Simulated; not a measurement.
# Ta4O: how settings move the results, part 2 of 2

The task, for Ta4O: test the length of the Broyden history, then see how the mixing preconditioner moves the results.

DFT PBE, scalar-relativistic, plane waves, PAW.

## 7. Summary: the length of the Broyden history

All start from plain superposed atomic densities. The mixer is switched to Broyden's for this series.

```
length of the Broyden history  converged  SCF cycles  energy above the lowest (meV/atom)  CPU time
                            2        yes          11                                0.00      22 s
                            5        yes          10                                0.00      21 s
                            8        yes          11                                0.00      21 s
                           16        yes          11                                0.00      22 s
```

The times were taken beside other jobs on the same host; read them as orders of magnitude.

Residual dr2 (eV) at cycles 1, 3, 5 and 9:

| length of the Broyden history | 1 | 3 | 5 | 9 |
| --- | --- | --- | --- | --- |
| 2 | 2.1e+01 | 3.4e-01 | 5.0e-03 | 5.5e-07 |
| 5 | 2.1e+01 | 3.4e-01 | 5.4e-03 | 9.2e-07 |
| 8 | 2.1e+01 | 3.4e-01 | 5.4e-03 | 1.7e-06 |
| 16 | 2.1e+01 | 3.4e-01 | 5.4e-03 | 1.7e-06 |

## 8. Mixing preconditioner set to kerker

Input file input.yaml:

```yaml
crystal:
  lattice:
    - [3.257497, 0.0, 0.0]
    - [0.0, 3.257497, 0.0]
    - [0.0, 0.0, 7.409341]
  atoms:
    - { symbol: Ta, position: [0.0, 0.0, 0.5] }
    - { symbol: Ta, position: [0.5, 0.5, 0.783158] }
    - { symbol: Ta, position: [0.5, 0.5, 0.216842] }
    - { symbol: Ta, position: [0.0, 0.0, 0.0] }
    - { symbol: O, position: [0.5, 0.5, 0.5] }
basis:
  ecutwfc: 420
kpoints:
  mp_grid: { grid: [12, 12, 6] }
hamiltonian:
  xc: pbe
scf:
  occupations: { method: gaussian, width: 0.1 }
  mixing: { preconditioner: kerker }
  max_iter: 120
  lower_state_search: "off"
  initial_density: { chi_scale: 0, normalization: atom }
output:
  forces: true
  stress: true
  eigenvalues: true
```

On the command line:

```sh
dft run input.yaml --threads 1 --pin off --max-ram 2560MiB --backend cpu --events-out ev --progress --plain --runs-dir out
```

What it wrote, shortened:

```text
Warning: RAYON_NUM_THREADS=1 ignored (pool sized by the plan → 1); use --threads N
[...]
Pseudopotentials: kind: paw
Pseudopotential: Ta, paw, valence charge 13, recommended cutoff 420 eV (normal), Ta.paw
Pseudopotential: O, paw, valence charge 6, recommended cutoff 420 eV (normal), O.paw
Functional definition: PBE
[...]
Crystal: 5 atoms, lattice volume = 78.623 Å³
Basis set: ecut = 420 eV, 1569 PW (Γ), exchange–correlation on 48×48×100 points (8 copies of the dense FFT grid, shifted against one another)
Bands: 35, of which v1, the nominal top of the filled ones, is band 29 counted from 1 (28 counted from 0)
Symmetry: 16 space group operations
Space group: P4/mmm (ITA 123), of the structure as read, at distance tolerance 4.3e-5 Å
k-points: 112 of 864
[...]
SCF iter   1: F=—  HF=-40299.493984 eV  |F-HF|=—  |Δ(HF+E_count)|=         —  Δρ=8.41e-2  dr2=2.14e1  ethr=3.10e-3  ⟨swp⟩=4.5  Hψ=15262  notcnv=0
[...]
SCF iter   9: F=-40296.830218 eV  HF=-40296.830218 eV  |F-HF|=4.75e-8  |Δ(HF+E_count)|=   1.13e-6  Δρ=8.30e-6  dr2=7.67e-8  ethr=1.72e-10  ⟨swp⟩=11.2  Hψ=20145  notcnv=0
[...]
SCF converged after 9 iterations
Free energy (F): -40296.830218 eV
[...]
E sigma→0 (E₀):  -40296.825734 eV
Entropy (-TS):   -0.008968 eV (-1.794 meV/atom)
Fermi energy:    18.764112 eV
[...]
--- Forces (eV/Å), atoms counted from 1 ---
  atom   1  Ta    -0.00000000     0.00000000     0.00000000
  atom   2  Ta     0.00000000     0.00000000    -0.05689202
  atom   3  Ta     0.00000000     0.00000000     0.05689202
  atom   4  Ta    -0.00000000    -0.00000000     0.00000000
  atom   5  O      0.00000000     0.00000000     0.00000000
[...]
--- Stress (GPa, compression-positive) ---
       -0.673885       0.000000       0.000000
        0.000000      -0.673885       0.000000
        0.000000       0.000000      -1.150936
  P = ⅓ Tr σ = -0.8329 GPa (-8.329 kbar)
--- Band table (eV; the first three rows and the last of 112) ---
[...]
```

Wall time 18 s (1 thread of AMD EPYC 7R43 (Zen 3), shared host); peak memory 0.51 GiB.

Read-out: -8059.3651 eV/atom at zero smearing, pressure -0.83 GPa, largest force 0.057 eV/Å and no gap on the mesh.

## 9. Mixing preconditioner: ldos

Edit input.yaml of step 8 so:

```diff
@@ -19,3 +19,3 @@
   occupations: { method: gaussian, width: 0.1 }
-  mixing: { preconditioner: kerker }
+  mixing: { preconditioner: ldos }
   max_iter: 120
```

On the command line:

```sh
dft run input.yaml --threads 1 --pin off --max-ram 2560MiB --backend cpu --events-out ev --progress --plain --runs-dir out
```

What it wrote, shortened:

```text
Warning: RAYON_NUM_THREADS=1 ignored (pool sized by the plan → 1); use --threads N
[...]
[... 4 set-up lines as earlier in the session ...]
[...]
Crystal: 5 atoms, lattice volume = 78.623 Å³
Basis set: ecut = 420 eV, 1569 PW (Γ), exchange–correlation on 48×48×100 points (8 copies of the dense FFT grid, shifted against one another)
Bands: 35, of which v1, the nominal top of the filled ones, is band 29 counted from 1 (28 counted from 0)
[... 2 set-up lines as earlier in the session ...]
k-points: 112 of 864
[...]
SCF iter   1: F=—  HF=-40299.493984 eV  |F-HF|=—  |Δ(HF+E_count)|=         —  Δρ=8.41e-2  dr2=2.14e1  ethr=3.10e-3  ⟨swp⟩=4.5  Hψ=15262  notcnv=0
[...]
SCF iter  10: F=-40296.830218 eV  HF=-40296.830218 eV  |F-HF|=1.66e-9  |Δ(HF+E_count)|=   2.48e-8  Δρ=3.56e-6  dr2=2.80e-9  ethr=1.72e-10  ⟨swp⟩=10.9  Hψ=16049  notcnv=0
[...]
SCF converged after 10 iterations
Free energy (F): -40296.830218 eV
[...]
E sigma→0 (E₀):  -40296.825734 eV
Entropy (-TS):   -0.008967 eV (-1.793 meV/atom)
Fermi energy:    18.764111 eV
[...]
--- Forces (eV/Å), atoms counted from 1 ---
  atom   1  Ta    -0.00000000     0.00000000     0.00000000
  atom   2  Ta     0.00000000     0.00000000    -0.05672321
  atom   3  Ta     0.00000000     0.00000000     0.05672321
  atom   4  Ta     0.00000000     0.00000000     0.00000000
  atom   5  O      0.00000000    -0.00000000     0.00000000
[...]
--- Stress (GPa, compression-positive) ---
       -0.674100       0.000000       0.000000
        0.000000      -0.674100       0.000000
        0.000000       0.000000      -1.150700
  P = ⅓ Tr σ = -0.8330 GPa (-8.330 kbar)
--- Band table (eV; the first three rows and the last of 112) ---
[...]
```

Wall time 21 s (1 thread of AMD EPYC 7R43 (Zen 3), shared host); peak memory 0.51 GiB.

Read-out: -8059.3651 eV/atom at zero smearing, pressure -0.83 GPa, largest force 0.057 eV/Å and no gap on the mesh.

## 10. Mixing preconditioner set to local-kerker

Edit input.yaml of step 9 so:

```diff
@@ -19,3 +19,3 @@
   occupations: { method: gaussian, width: 0.1 }
-  mixing: { preconditioner: ldos }
+  mixing: { preconditioner: local_kerker }
   max_iter: 120
```

On the command line:

```sh
dft run input.yaml --threads 1 --pin off --max-ram 2560MiB --backend cpu --events-out ev --progress --plain --runs-dir out
```

What it wrote, shortened:

```text
Warning: RAYON_NUM_THREADS=1 ignored (pool sized by the plan → 1); use --threads N
[...]
[... 4 set-up lines as earlier in the session ...]
[...]
Crystal: 5 atoms, lattice volume = 78.623 Å³
Basis set: ecut = 420 eV, 1569 PW (Γ), exchange–correlation on 48×48×100 points (8 copies of the dense FFT grid, shifted against one another)
Bands: 35, of which v1, the nominal top of the filled ones, is band 29 counted from 1 (28 counted from 0)
[... 2 set-up lines as earlier in the session ...]
k-points: 112 of 864
[...]
SCF iter   1: F=—  HF=-40299.493984 eV  |F-HF|=—  |Δ(HF+E_count)|=         —  Δρ=8.41e-2  dr2=2.14e1  ethr=3.10e-3  ⟨swp⟩=4.5  Hψ=15262  notcnv=0
[...]
SCF iter   9: F=-40296.830218 eV  HF=-40296.830218 eV  |F-HF|=1.31e-8  |Δ(HF+E_count)|=   2.49e-7  Δρ=5.94e-6  dr2=2.67e-8  ethr=1.72e-10  ⟨swp⟩=11.0  Hψ=19869  notcnv=0
[...]
SCF converged after 9 iterations
Free energy (F): -40296.830218 eV
[...]
E sigma→0 (E₀):  -40296.825734 eV
Entropy (-TS):   -0.008967 eV (-1.793 meV/atom)
Fermi energy:    18.764126 eV
[...]
--- Forces (eV/Å), atoms counted from 1 ---
  atom   1  Ta     0.00000000    -0.00000000     0.00000000
  atom   2  Ta     0.00000000     0.00000000    -0.05668132
  atom   3  Ta     0.00000000     0.00000000     0.05668132
  atom   4  Ta    -0.00000000    -0.00000000     0.00000000
  atom   5  O      0.00000000     0.00000000     0.00000000
[...]
--- Stress (GPa, compression-positive) ---
       -0.673918       0.000000       0.000000
        0.000000      -0.673918       0.000000
        0.000000       0.000000      -1.150862
  P = ⅓ Tr σ = -0.8329 GPa (-8.329 kbar)
--- Band table (eV; the first three rows and the last of 112) ---
[...]
```

Run time: 28 s. Hardware: 1 thread of AMD EPYC 7R43 (Zen 3), shared host; peak memory 0.5 GiB.

This run gives -8059.3651 eV/atom at zero smearing, pressure -0.83 GPa, largest force 0.057 eV/Å and no gap on the mesh.

## 11. Mixing preconditioner set to resta

Edit input.yaml of step 10 so:

```diff
@@ -19,3 +19,3 @@
   occupations: { method: gaussian, width: 0.1 }
-  mixing: { preconditioner: local_kerker }
+  mixing: { preconditioner: resta, eps_inf: 10 }
   max_iter: 120
```

On the command line:

```sh
dft run input.yaml --threads 1 --pin off --max-ram 2560MiB --backend cpu --events-out ev --progress --plain --runs-dir out
```

What it wrote, shortened:

```text
Warning: RAYON_NUM_THREADS=1 ignored (pool sized by the plan → 1); use --threads N
[...]
[... 4 set-up lines as earlier in the session ...]
[...]
Crystal: 5 atoms, lattice volume = 78.623 Å³
Basis set: ecut = 420 eV, 1569 PW (Γ), exchange–correlation on 48×48×100 points (8 copies of the dense FFT grid, shifted against one another)
Bands: 35, of which v1, the nominal top of the filled ones, is band 29 counted from 1 (28 counted from 0)
[... 2 set-up lines as earlier in the session ...]
k-points: 112 of 864
[...]
SCF iter   1: F=—  HF=-40299.493984 eV  |F-HF|=—  |Δ(HF+E_count)|=         —  Δρ=8.41e-2  dr2=2.14e1  ethr=3.10e-3  ⟨swp⟩=4.5  Hψ=15262  notcnv=0
[...]
SCF iter  10: F=-40296.830218 eV  HF=-40296.830218 eV  |F-HF|=7.93e-10  |Δ(HF+E_count)|=   2.24e-8  Δρ=1.70e-6  dr2=1.59e-9  ethr=1.72e-10  ⟨swp⟩=11.3  Hψ=16346  notcnv=0
[...]
SCF converged after 10 iterations
Free energy (F): -40296.830218 eV
[...]
E sigma→0 (E₀):  -40296.825734 eV
Entropy (-TS):   -0.008967 eV (-1.793 meV/atom)
Fermi energy:    18.764107 eV
[...]
--- Forces (eV/Å), atoms counted from 1 ---
  atom   1  Ta     0.00000000     0.00000000     0.00000000
  atom   2  Ta     0.00000000     0.00000000    -0.05672491
  atom   3  Ta     0.00000000     0.00000000     0.05672491
  atom   4  Ta    -0.00000000    -0.00000000     0.00000000
  atom   5  O      0.00000000     0.00000000     0.00000000
[...]
--- Stress (GPa, compression-positive) ---
       -0.674117       0.000000       0.000000
        0.000000      -0.674117       0.000000
        0.000000       0.000000      -1.150623
  P = ⅓ Tr σ = -0.8330 GPa (-8.330 kbar)
--- Band table (eV; the first three rows and the last of 112) ---
[...]
```

Run time: 20 s. Hardware: 1 thread of AMD EPYC 7R43 (Zen 3), shared host; peak memory 0.51 GiB.

This run gives -8059.3651 eV/atom at zero smearing, pressure -0.83 GPa, largest force 0.057 eV/Å and no gap on the mesh.

## 12. Summary: the mixing preconditioner

Each run starts from the atoms' densities, without the program's better default start.

| mixing preconditioner | converged | SCF cycles | energy above the lowest (meV/atom) | CPU time |
| --- | --- | --- | --- | --- |
| kerker | yes | 9 | 0.00 | 18 s |
| ldos | yes | 10 | 0.00 | 21 s |
| local-kerker | yes | 9 | 0.00 | 27 s |
| resta | yes | 10 | 0.00 | 19 s |

CPU times come from a shared host, so they are rough.

Residual dr2 (eV) at cycles 1, 3, 5 and 9:

| mixing preconditioner | 1 | 3 | 5 | 9 |
| --- | --- | --- | --- | --- |
| kerker | 2.1e+01 | 3.3e-01 | 6.2e-03 | 7.7e-08 |
| ldos | 2.1e+01 | 4.0e+00 | 4.9e-03 | 1.7e-07 |
| local-kerker | 2.1e+01 | 3.5e-01 | 6.3e-03 | 2.7e-08 |
| resta | 2.1e+01 | 3.5e-01 | 8.3e-03 | 1.9e-07 |

## 13. Outcome

This closing draws on all 2 parts.

| quantity | value |
| --- | --- |
| fewest cycles, length of the Broyden history | 10 with 5 |
| fewest cycles, mixing preconditioner | 9 with kerker and local-kerker |

**Reading.** For the length of the Broyden history, the fewest cycles, 10, come with 5; the most, 11, with 2, 8 and 16. A difference of one cycle can be an accident of the threshold. All converged runs end on the same energy: here the setting changes the path, not the answer. Cycles by mixing preconditioner: 9 for kerker and local-kerker, up to 10 for ldos and resta. The runs treat Ta without spin-orbit coupling.
